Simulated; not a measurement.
# BSe (quartet): PBE, BLYP, r2SCAN, B97M-V, PBE0, B3LYP over vertical spin and charge gaps, def2-QZVPP

Aim: run BSe (quartet) with these functionals over vertical spin and charge gaps, and hold them against the top wave-function level at the same points.

The runs use an electronic-structure code, Gaussian basis; def2-QZVPP, all electrons in the functionals.

To be run: PBE, BLYP, r2SCAN, B97M-V, PBE0, B3LYP, at charge 0, quartet; charge 0, doublet; charge 0, sextet; charge 1, triplet; charge 1, quintet.

10 further runs of the same task are left out: 10 set aside as unsound or not needed.

## Step 1: The system

The geometry is a PBE0/def2-TZVP stationary point (not a proven minimum). No spin-orbit coupling is included. The filled d shell of Se may be among the frozen orbitals whatever the setting's name suggests; the logs give the count.

2 atoms, charge 0, spin multiplicity 4.

Atoms are counted from 1 here; the program's logs count them from 0.

Bond lengths: B1–Se2 1.930 Å.

No dispersion term is added; B97M-V holds VV10 nonlocal correlation. B3LYP takes the VWN-RPA correlation.

The geometry shown and the zero of energy belong to the point charge 0, quartet. The yardstick, RCCSD(T), and other wave-function levels (R restricted, U unrestricted, valence and pair active spaces) come from earlier runs.

## Step 2: PBE, charge 0, quartet

The input, in.yaml:

```yaml
crystal:
  periodic: [false, false, false]
  atoms:
    - {symbol: B, position_ang: [0.000000, 0.000000, 0.000000]}
    - {symbol: Se, position_ang: [0.000000, 0.000000, 1.930200]}
basis:
  gaussian: {orbitals: "def2-QZVPP.json"}
magnetization: {spin_polarized: true, initial_magnetization: 3}
hamiltonian: {xc: {name: PBE}}
output: {orbitals: {seedname: orbitals}}
```

Command:

```sh
> dft run in.yaml --threads 1 --pin off --events-out ev --progress --plain --max-ram 2393MiB
```

What it wrote, shortened:

```text
Functional definition: PBE
  name "PBE"
  cite "Perdew, Burke & Ernzerhof, Phys. Rev. Lett. 77, 3865 (1996) doi:10.1103/PhysRevLett.77.3865"
  parent pbe
[...]
689 factors; their error is unknown
[...]
mean field -66011.22112670 eV, -2425.8676323934 hartree, gradient 1.0e-5 eV, S^2 3.758100; 9 other end points of the search recorded, 0 dependent functions left out
reference -66011.22116109 eV, -2425.8676336572 hartree; 21, 18 occupied and 125, 128 virtual orbitals, 689 factors
Total energy: -66011.22116109 eV, -2425.8676336572 hartree
```

It took 16 s on 1 thread of Arm Neoverse V2, shared host; peak memory 0.25 GiB.

From the report: ⟨S²⟩ of the determinant 3.758 (pure quartet: 3.75).

## Step 3: PBE, charge 0, doublet

in.yaml: that of step 2 with these lines changed.

```diff
@@ -7,3 +7,3 @@
   gaussian: {orbitals: "def2-QZVPP.json"}
-magnetization: {spin_polarized: true, initial_magnetization: 3}
+magnetization: {spin_polarized: true, initial_magnetization: 1}
 hamiltonian: {xc: {name: PBE}}
```

The command is unchanged.

What it wrote, shortened:

```text
Functional definition: PBE
  name "PBE"
  cite "Perdew, Burke & Ernzerhof, Phys. Rev. Lett. 77, 3865 (1996) doi:10.1103/PhysRevLett.77.3865"
  parent pbe
[...]
689 factors; their error is unknown
[...]
mean field -66014.12957666 eV, -2425.9745159581 hartree, gradient 4.7e-6 eV, S^2 0.770070; 3 other end points of the search recorded, 0 dependent functions left out
reference -66014.12960743 eV, -2425.9745170887 hartree; 20, 19 occupied and 126, 127 virtual orbitals, 689 factors
Total energy: -66014.12960743 eV, -2425.9745170887 hartree
```

It took 5.5 s on 1 thread of Arm Neoverse V2, shared host.

From the report: ⟨S²⟩ of the determinant 0.770 (pure doublet: 0.75).

From charge 0, quartet: -280.6 kJ/mol.

## Step 4: PBE, charge 0, sextet

in.yaml: that of step 3 with these lines changed.

```diff
@@ -7,3 +7,3 @@
   gaussian: {orbitals: "def2-QZVPP.json"}
-magnetization: {spin_polarized: true, initial_magnetization: 1}
+magnetization: {spin_polarized: true, initial_magnetization: 5}
 hamiltonian: {xc: {name: PBE}}
```

The command is unchanged.

What it wrote, shortened:

```text
Functional definition: PBE
  name "PBE"
  cite "Perdew, Burke & Ernzerhof, Phys. Rev. Lett. 77, 3865 (1996) doi:10.1103/PhysRevLett.77.3865"
  parent pbe
[...]
689 factors; their error is unknown
[...]
mean field -66007.48744737 eV, -2425.7304222090 hartree, gradient 2.0e-5 eV, S^2 8.753238; 0 other end points of the search recorded, 0 dependent functions left out
reference -66007.48748178 eV, -2425.7304234736 hartree; 22, 17 occupied and 124, 129 virtual orbitals, 689 factors
Total energy: -66007.48748178 eV, -2425.7304234736 hartree
```

Run time: 2.2 s. Hardware: 1 thread of Arm Neoverse V2, shared host.

From the report: ⟨S²⟩ of the determinant 8.753 (pure sextet: 8.75).

From charge 0, quartet: +360.2 kJ/mol.

## Step 5: PBE, charge 1, triplet

in.yaml: that of step 4 with these lines changed.

```diff
@@ -7,3 +7,4 @@
   gaussian: {orbitals: "def2-QZVPP.json"}
-magnetization: {spin_polarized: true, initial_magnetization: 5}
+total_charge: 1
+magnetization: {spin_polarized: true, initial_magnetization: 2}
 hamiltonian: {xc: {name: PBE}}
```

Launched as before.

What it wrote, shortened:

```text
Functional definition: PBE
  name "PBE"
  cite "Perdew, Burke & Ernzerhof, Phys. Rev. Lett. 77, 3865 (1996) doi:10.1103/PhysRevLett.77.3865"
  parent pbe
[...]
689 factors; their error is unknown
[...]
mean field -66003.93387659 eV, -2425.5998308915 hartree, gradient 2.0e-5 eV, S^2 2.006211; 1 other end points of the search recorded, 0 dependent functions left out
reference -66003.93391224 eV, -2425.5998322016 hartree; 20, 18 occupied and 126, 128 virtual orbitals, 689 factors
Total energy: -66003.93391224 eV, -2425.5998322016 hartree
```

It took 4.1 s on 1 thread of Arm Neoverse V2, shared host.

From the report: ⟨S²⟩ of the determinant 2.006 (pure triplet: 2.00).

From charge 0, quartet: +703.1 kJ/mol.

## Step 6: PBE, charge 1, quintet

in.yaml: that of step 5 with these lines changed.

```diff
@@ -8,3 +8,3 @@
 total_charge: 1
-magnetization: {spin_polarized: true, initial_magnetization: 2}
+magnetization: {spin_polarized: true, initial_magnetization: 4}
 hamiltonian: {xc: {name: PBE}}
```

The command is unchanged.

What it wrote, shortened:

```text
Functional definition: PBE
  name "PBE"
  cite "Perdew, Burke & Ernzerhof, Phys. Rev. Lett. 77, 3865 (1996) doi:10.1103/PhysRevLett.77.3865"
  parent pbe
[...]
689 factors; their error is unknown
[...]
mean field -66000.76708774 eV, -2425.4834535476 hartree, gradient 2.3e-5 eV, S^2 6.002822; 1 other end points of the search recorded, 0 dependent functions left out
reference -66000.76713030 eV, -2425.4834551118 hartree; 21, 17 occupied and 125, 129 virtual orbitals, 689 factors
Total energy: -66000.76713030 eV, -2425.4834551118 hartree
```

It took 3.4 s on 1 thread of Arm Neoverse V2, shared host.

From the report: ⟨S²⟩ of the determinant 6.003 (pure quintet: 6.00).

From charge 0, quartet: +1008.7 kJ/mol.

## Step 7: BLYP, charge 0, quartet

The input, in.yaml:

```yaml
crystal:
  periodic: [false, false, false]
  atoms:
    - {symbol: B, position_ang: [0.000000, 0.000000, 0.000000]}
    - {symbol: Se, position_ang: [0.000000, 0.000000, 1.930200]}
basis:
  gaussian: {orbitals: "def2-QZVPP.json"}
magnetization: {spin_polarized: true, initial_magnetization: 3}
hamiltonian: {xc: {name: BLYP}}
```

The command is unchanged.

What it wrote, shortened:

```text
Functional definition: BLYP
  name "BLYP"
  cite "Becke, Phys. Rev. A 38, 3098 (1988) doi:10.1103/PhysRevA.38.3098"
  cite "Lee, Yang & Parr, Phys. Rev. B 37, 785 (1988) doi:10.1103/PhysRevB.37.785"
[...]
689 factors; their error is unknown
[...]
mean field -66022.92666453 eV, -2426.2978029743 hartree, gradient 2.9e-5 eV, S^2 3.754605; 7 other end points of the search recorded, 0 dependent functions left out
reference -66022.92690422 eV, -2426.2978117830 hartree; 21, 18 occupied and 125, 128 virtual orbitals, 689 factors
Total energy: -66022.92690422 eV, -2426.2978117830 hartree
```

Wall time 9.5 s (1 thread of Arm Neoverse V2, shared host).

From the report: ⟨S²⟩ of the determinant 3.755 (pure quartet: 3.75).

## Step 8: BLYP, charge 0, doublet

in.yaml: that of step 7 with these lines changed.

```diff
@@ -7,3 +7,3 @@
   gaussian: {orbitals: "def2-QZVPP.json"}
-magnetization: {spin_polarized: true, initial_magnetization: 3}
+magnetization: {spin_polarized: true, initial_magnetization: 1}
 hamiltonian: {xc: {name: BLYP}}
```

Same command.

What it wrote, shortened:

```text
Functional definition: BLYP
  name "BLYP"
  cite "Becke, Phys. Rev. A 38, 3098 (1988) doi:10.1103/PhysRevA.38.3098"
  cite "Lee, Yang & Parr, Phys. Rev. B 37, 785 (1988) doi:10.1103/PhysRevB.37.785"
[...]
689 factors; their error is unknown
[...]
mean field -66025.96225280 eV, -2426.4093587858 hartree, gradient 8.0e-6 eV, S^2 0.761253; 5 other end points of the search recorded, 0 dependent functions left out
reference -66025.96248856 eV, -2426.4093674498 hartree; 20, 19 occupied and 126, 127 virtual orbitals, 689 factors
Total energy: -66025.96248856 eV, -2426.4093674498 hartree
```

Wall time 6.5 s (1 thread of Arm Neoverse V2, shared host).

From the report: ⟨S²⟩ of the determinant 0.761 (pure doublet: 0.75).

From charge 0, quartet: -292.9 kJ/mol.

## Step 9: BLYP, charge 0, sextet

in.yaml: that of step 8 with these lines changed.

```diff
@@ -7,3 +7,3 @@
   gaussian: {orbitals: "def2-QZVPP.json"}
-magnetization: {spin_polarized: true, initial_magnetization: 1}
+magnetization: {spin_polarized: true, initial_magnetization: 5}
 hamiltonian: {xc: {name: BLYP}}
```

The command is unchanged.

What it wrote, shortened:

```text
Functional definition: BLYP
  name "BLYP"
  cite "Becke, Phys. Rev. A 38, 3098 (1988) doi:10.1103/PhysRevA.38.3098"
  cite "Lee, Yang & Parr, Phys. Rev. B 37, 785 (1988) doi:10.1103/PhysRevB.37.785"
[...]
689 factors; their error is unknown
[...]
mean field -66018.89431484 eV, -2426.1496168568 hartree, gradient 1.4e-5 eV, S^2 8.752290; 0 other end points of the search recorded, 0 dependent functions left out
reference -66018.89454757 eV, -2426.1496254091 hartree; 22, 17 occupied and 124, 129 virtual orbitals, 689 factors
Total energy: -66018.89454757 eV, -2426.1496254091 hartree
```

Wall time 2.3 s (1 thread of Arm Neoverse V2, shared host).

From the report: ⟨S²⟩ of the determinant 8.752 (pure sextet: 8.75).

From charge 0, quartet: +389.1 kJ/mol.

## Step 10: BLYP, charge 1, triplet

in.yaml: that of step 9 with these lines changed.

```diff
@@ -7,3 +7,4 @@
   gaussian: {orbitals: "def2-QZVPP.json"}
-magnetization: {spin_polarized: true, initial_magnetization: 5}
+total_charge: 1
+magnetization: {spin_polarized: true, initial_magnetization: 2}
 hamiltonian: {xc: {name: BLYP}}
```

The command is unchanged.

What it wrote, shortened:

```text
Functional definition: BLYP
  name "BLYP"
  cite "Becke, Phys. Rev. A 38, 3098 (1988) doi:10.1103/PhysRevA.38.3098"
  cite "Lee, Yang & Parr, Phys. Rev. B 37, 785 (1988) doi:10.1103/PhysRevB.37.785"
[...]
689 factors; their error is unknown
[...]
mean field -66015.89226028 eV, -2426.0392933864 hartree, gradient 3.7e-5 eV, S^2 2.004008; 4 other end points of the search recorded, 0 dependent functions left out
reference -66015.89251344 eV, -2426.0393026898 hartree; 20, 18 occupied and 126, 128 virtual orbitals, 689 factors
Total energy: -66015.89251344 eV, -2426.0393026898 hartree
```

Run time: 8 s. Hardware: 1 thread of Arm Neoverse V2, shared host.

From the report: ⟨S²⟩ of the determinant 2.004 (pure triplet: 2.00).

From charge 0, quartet: +678.7 kJ/mol.

## Step 11: BLYP, charge 1, quintet

in.yaml: that of step 10 with these lines changed.

```diff
@@ -8,3 +8,3 @@
 total_charge: 1
-magnetization: {spin_polarized: true, initial_magnetization: 2}
+magnetization: {spin_polarized: true, initial_magnetization: 4}
 hamiltonian: {xc: {name: BLYP}}
```

Same command.

What it wrote, shortened:

```text
Functional definition: BLYP
  name "BLYP"
  cite "Becke, Phys. Rev. A 38, 3098 (1988) doi:10.1103/PhysRevA.38.3098"
  cite "Lee, Yang & Parr, Phys. Rev. B 37, 785 (1988) doi:10.1103/PhysRevB.37.785"
[...]
689 factors; their error is unknown
[...]
mean field -66012.53744415 eV, -2425.9160061676 hartree, gradient 1.5e-5 eV, S^2 6.002152; 1 other end points of the search recorded, 0 dependent functions left out
reference -66012.53770556 eV, -2425.9160157742 hartree; 21, 17 occupied and 125, 129 virtual orbitals, 689 factors
Total energy: -66012.53770556 eV, -2425.9160157742 hartree
```

Wall time 3.6 s (1 thread of Arm Neoverse V2, shared host).

From the report: ⟨S²⟩ of the determinant 6.002 (pure quintet: 6.00).

From charge 0, quartet: +1002.4 kJ/mol.

## Step 12: r2SCAN, charge 0, quartet

The input, in.yaml:

```yaml
crystal:
  periodic: [false, false, false]
  atoms:
    - {symbol: B, position_ang: [0.000000, 0.000000, 0.000000]}
    - {symbol: Se, position_ang: [0.000000, 0.000000, 1.930200]}
basis:
  gaussian: {orbitals: "def2-QZVPP.json"}
magnetization: {spin_polarized: true, initial_magnetization: 3}
hamiltonian: {xc: {name: r2SCAN}}
```

Same command.

What it wrote, shortened:

```text
Functional definition: r2SCAN
  name "r2SCAN"
  cite "Furness, Kaplan, Ning, Perdew & Sun, J. Phys. Chem. Lett. 11, 8208 (2020) doi:10.1021/acs.jpclett.0c02405"
  cite "Furness, Kaplan, Ning, Perdew & Sun, J. Phys. Chem. Lett. 11, 9248 (2020) doi:10.1021/acs.jpclett.0c03077"
  parent r2scan
[...]
689 factors; their error is unknown
[...]
mean field -66021.48577686 eV, -2426.2448513294 hartree, gradient 5.0e-5 eV, S^2 3.760869; 7 other end points of the search recorded, 0 dependent functions left out
reference -66021.48579155 eV, -2426.2448518689 hartree; 21, 18 occupied and 125, 128 virtual orbitals, 689 factors
Total energy: -66021.48579155 eV, -2426.2448518689 hartree
```

Run time: 31 s. Hardware: 1 thread of Arm Neoverse V2, shared host; peak memory 0.28 GiB.

From the report: ⟨S²⟩ of the determinant 3.761 (pure quartet: 3.75).

## Step 13: r2SCAN, charge 0, doublet

in.yaml: that of step 12 with these lines changed.

```diff
@@ -7,3 +7,3 @@
   gaussian: {orbitals: "def2-QZVPP.json"}
-magnetization: {spin_polarized: true, initial_magnetization: 3}
+magnetization: {spin_polarized: true, initial_magnetization: 1}
 hamiltonian: {xc: {name: r2SCAN}}
```

Launched as before.

What it wrote, shortened:

```text
Functional definition: r2SCAN
  name "r2SCAN"
  cite "Furness, Kaplan, Ning, Perdew & Sun, J. Phys. Chem. Lett. 11, 8208 (2020) doi:10.1021/acs.jpclett.0c02405"
  cite "Furness, Kaplan, Ning, Perdew & Sun, J. Phys. Chem. Lett. 11, 9248 (2020) doi:10.1021/acs.jpclett.0c03077"
  parent r2scan
[...]
689 factors; their error is unknown
[...]
mean field -66024.16485761 eV, -2426.3433057308 hartree, gradient 2.6e-5 eV, S^2 0.786838; 2 other end points of the search recorded, 0 dependent functions left out
reference -66024.16487072 eV, -2426.3433062128 hartree; 20, 19 occupied and 126, 127 virtual orbitals, 689 factors
Total energy: -66024.16487072 eV, -2426.3433062128 hartree
```

Run time: 7.5 s. Hardware: 1 thread of Arm Neoverse V2, shared host.

From the report: ⟨S²⟩ of the determinant 0.787 (pure doublet: 0.75).

From charge 0, quartet: -258.5 kJ/mol.

## Step 14: r2SCAN, charge 0, sextet

in.yaml: that of step 13 with these lines changed.

```diff
@@ -7,3 +7,3 @@
   gaussian: {orbitals: "def2-QZVPP.json"}
-magnetization: {spin_polarized: true, initial_magnetization: 1}
+magnetization: {spin_polarized: true, initial_magnetization: 5}
 hamiltonian: {xc: {name: r2SCAN}}
```

Same command.

What it wrote, shortened:

```text
Functional definition: r2SCAN
  name "r2SCAN"
  cite "Furness, Kaplan, Ning, Perdew & Sun, J. Phys. Chem. Lett. 11, 8208 (2020) doi:10.1021/acs.jpclett.0c02405"
  cite "Furness, Kaplan, Ning, Perdew & Sun, J. Phys. Chem. Lett. 11, 9248 (2020) doi:10.1021/acs.jpclett.0c03077"
  parent r2scan
[...]
689 factors; their error is unknown
[...]
mean field -66017.84923213 eV, -2426.1112107754 hartree, gradient 2.7e-5 eV, S^2 8.756706; 0 other end points of the search recorded, 0 dependent functions left out
reference -66017.84924714 eV, -2426.1112113269 hartree; 22, 17 occupied and 124, 129 virtual orbitals, 689 factors
Total energy: -66017.84924714 eV, -2426.1112113269 hartree
```

Wall time 6 s (1 thread of Arm Neoverse V2, shared host).

From the report: ⟨S²⟩ of the determinant 8.757 (pure sextet: 8.75).

From charge 0, quartet: +350.9 kJ/mol.

## Step 15: r2SCAN, charge 1, triplet

in.yaml: that of step 14 with these lines changed.

```diff
@@ -7,3 +7,4 @@
   gaussian: {orbitals: "def2-QZVPP.json"}
-magnetization: {spin_polarized: true, initial_magnetization: 5}
+total_charge: 1
+magnetization: {spin_polarized: true, initial_magnetization: 2}
 hamiltonian: {xc: {name: r2SCAN}}
```

Launched as before.

What it wrote, shortened:

```text
Functional definition: r2SCAN
  name "r2SCAN"
  cite "Furness, Kaplan, Ning, Perdew & Sun, J. Phys. Chem. Lett. 11, 8208 (2020) doi:10.1021/acs.jpclett.0c02405"
  cite "Furness, Kaplan, Ning, Perdew & Sun, J. Phys. Chem. Lett. 11, 9248 (2020) doi:10.1021/acs.jpclett.0c03077"
  parent r2scan
[...]
689 factors; their error is unknown
[...]
mean field -66013.99905626 eV, -2425.9697194218 hartree, gradient 5.3e-5 eV, S^2 2.011440; 1 other end points of the search recorded, 0 dependent functions left out
reference -66013.99906913 eV, -2425.9697198949 hartree; 20, 18 occupied and 126, 128 virtual orbitals, 689 factors
Total energy: -66013.99906913 eV, -2425.9697198949 hartree
```

Run time: 9 s. Hardware: 1 thread of Arm Neoverse V2, shared host.

From the report: ⟨S²⟩ of the determinant 2.011 (pure triplet: 2.00).

From charge 0, quartet: +722.4 kJ/mol.

## Step 16: r2SCAN, charge 1, quintet

in.yaml: that of step 15 with these lines changed.

```diff
@@ -8,3 +8,3 @@
 total_charge: 1
-magnetization: {spin_polarized: true, initial_magnetization: 2}
+magnetization: {spin_polarized: true, initial_magnetization: 4}
 hamiltonian: {xc: {name: r2SCAN}}
```

Launched as before.

What it wrote, shortened:

```text
Functional definition: r2SCAN
  name "r2SCAN"
  cite "Furness, Kaplan, Ning, Perdew & Sun, J. Phys. Chem. Lett. 11, 8208 (2020) doi:10.1021/acs.jpclett.0c02405"
  cite "Furness, Kaplan, Ning, Perdew & Sun, J. Phys. Chem. Lett. 11, 9248 (2020) doi:10.1021/acs.jpclett.0c03077"
  parent r2scan
[...]
689 factors; their error is unknown
[...]
mean field -66011.03993182 eV, -2425.8609736046 hartree, gradient 4.9e-5 eV, S^2 6.005979; 1 other end points of the search recorded, 0 dependent functions left out
reference -66011.03994733 eV, -2425.8609741746 hartree; 21, 17 occupied and 125, 129 virtual orbitals, 689 factors
Total energy: -66011.03994733 eV, -2425.8609741746 hartree
```

Run time: 8 s. Hardware: 1 thread of Arm Neoverse V2, shared host.

From the report: ⟨S²⟩ of the determinant 6.006 (pure quintet: 6.00).

From charge 0, quartet: +1007.9 kJ/mol.

## Step 17: B97M-V, charge 0, quartet

The input, in.yaml:

```yaml
crystal:
  periodic: [false, false, false]
  atoms:
    - {symbol: B, position_ang: [0.000000, 0.000000, 0.000000]}
    - {symbol: Se, position_ang: [0.000000, 0.000000, 1.930200]}
basis:
  gaussian: {orbitals: "def2-QZVPP.json"}
magnetization: {spin_polarized: true, initial_magnetization: 3}
hamiltonian: {xc: {name: B97M-V}}
```

The command is unchanged.

What it wrote, shortened:

```text
Functional definition: B97M-V
  name "B97M-V"
  cite "Mardirossian & Head-Gordon, J. Chem. Phys. 142, 074111 (2015) doi:10.1063/1.4907719"
  cite "Becke, J. Chem. Phys. 107, 8554 (1997) doi:10.1063/1.475007"
  cite "Vydrov & Van Voorhis, J. Chem. Phys. 133, 244103 (2010) doi:10.1063/1.3521275"
  # Of w^i u^j: cxij and so on, Table III.
[...]
  gx(w, u) = cx00 + cx01*u + cx02*u^2 + (cx10 + cx11*u)*w
[...]
  gos(w, u) = cos00 + cos01*u + cos03*u^3 + cos10*w + cos32*w^3*u^2
[...]
      + integral(e_c_pw_mod_opposite_spin*gos(b97_w_opposite, b97_u_opposite)) + vv10(b, c)
689 factors; their error is unknown
[...]
mean field -66010.29490837 eV, -2425.8335944976 hartree, gradient 2.2e-5 eV, S^2 3.763155; 6 other end points of the search recorded, 0 dependent functions left out
reference -66010.29495747 eV, -2425.8335963022 hartree; 21, 18 occupied and 125, 128 virtual orbitals, 689 factors
Total energy: -66010.29495747 eV, -2425.8335963022 hartree
```

Wall time 43 s (1 thread of Arm Neoverse V2, shared host); peak memory 0.32 GiB.

From the report: ⟨S²⟩ of the determinant 3.763 (pure quartet: 3.75).

## Step 18: B97M-V, charge 0, doublet

in.yaml: that of step 17 with these lines changed.

```diff
@@ -7,3 +7,3 @@
   gaussian: {orbitals: "def2-QZVPP.json"}
-magnetization: {spin_polarized: true, initial_magnetization: 3}
+magnetization: {spin_polarized: true, initial_magnetization: 1}
 hamiltonian: {xc: {name: B97M-V}}
```

Same command.

What it wrote, shortened:

```text
Functional definition: B97M-V
  name "B97M-V"
  cite "Mardirossian & Head-Gordon, J. Chem. Phys. 142, 074111 (2015) doi:10.1063/1.4907719"
  cite "Becke, J. Chem. Phys. 107, 8554 (1997) doi:10.1063/1.475007"
  cite "Vydrov & Van Voorhis, J. Chem. Phys. 133, 244103 (2010) doi:10.1063/1.3521275"
  # Of w^i u^j: cxij and so on, Table III.
[...]
  gx(w, u) = cx00 + cx01*u + cx02*u^2 + (cx10 + cx11*u)*w
[...]
  gos(w, u) = cos00 + cos01*u + cos03*u^3 + cos10*w + cos32*w^3*u^2
[...]
      + integral(e_c_pw_mod_opposite_spin*gos(b97_w_opposite, b97_u_opposite)) + vv10(b, c)
689 factors; their error is unknown
[...]
mean field -66013.08576391 eV, -2425.9361565472 hartree, gradient 8.5e-5 eV, S^2 0.790693; 3 other end points of the search recorded, 0 dependent functions left out
reference -66013.08580983 eV, -2425.9361582344 hartree; 20, 19 occupied and 126, 127 virtual orbitals, 689 factors
Total energy: -66013.08580983 eV, -2425.9361582344 hartree
```

Wall time 21 s (1 thread of Arm Neoverse V2, shared host); peak memory 0.3 GiB.

From the report: ⟨S²⟩ of the determinant 0.791 (pure doublet: 0.75).

From charge 0, quartet: -269.3 kJ/mol.

(Continued in part 2 of 2.)
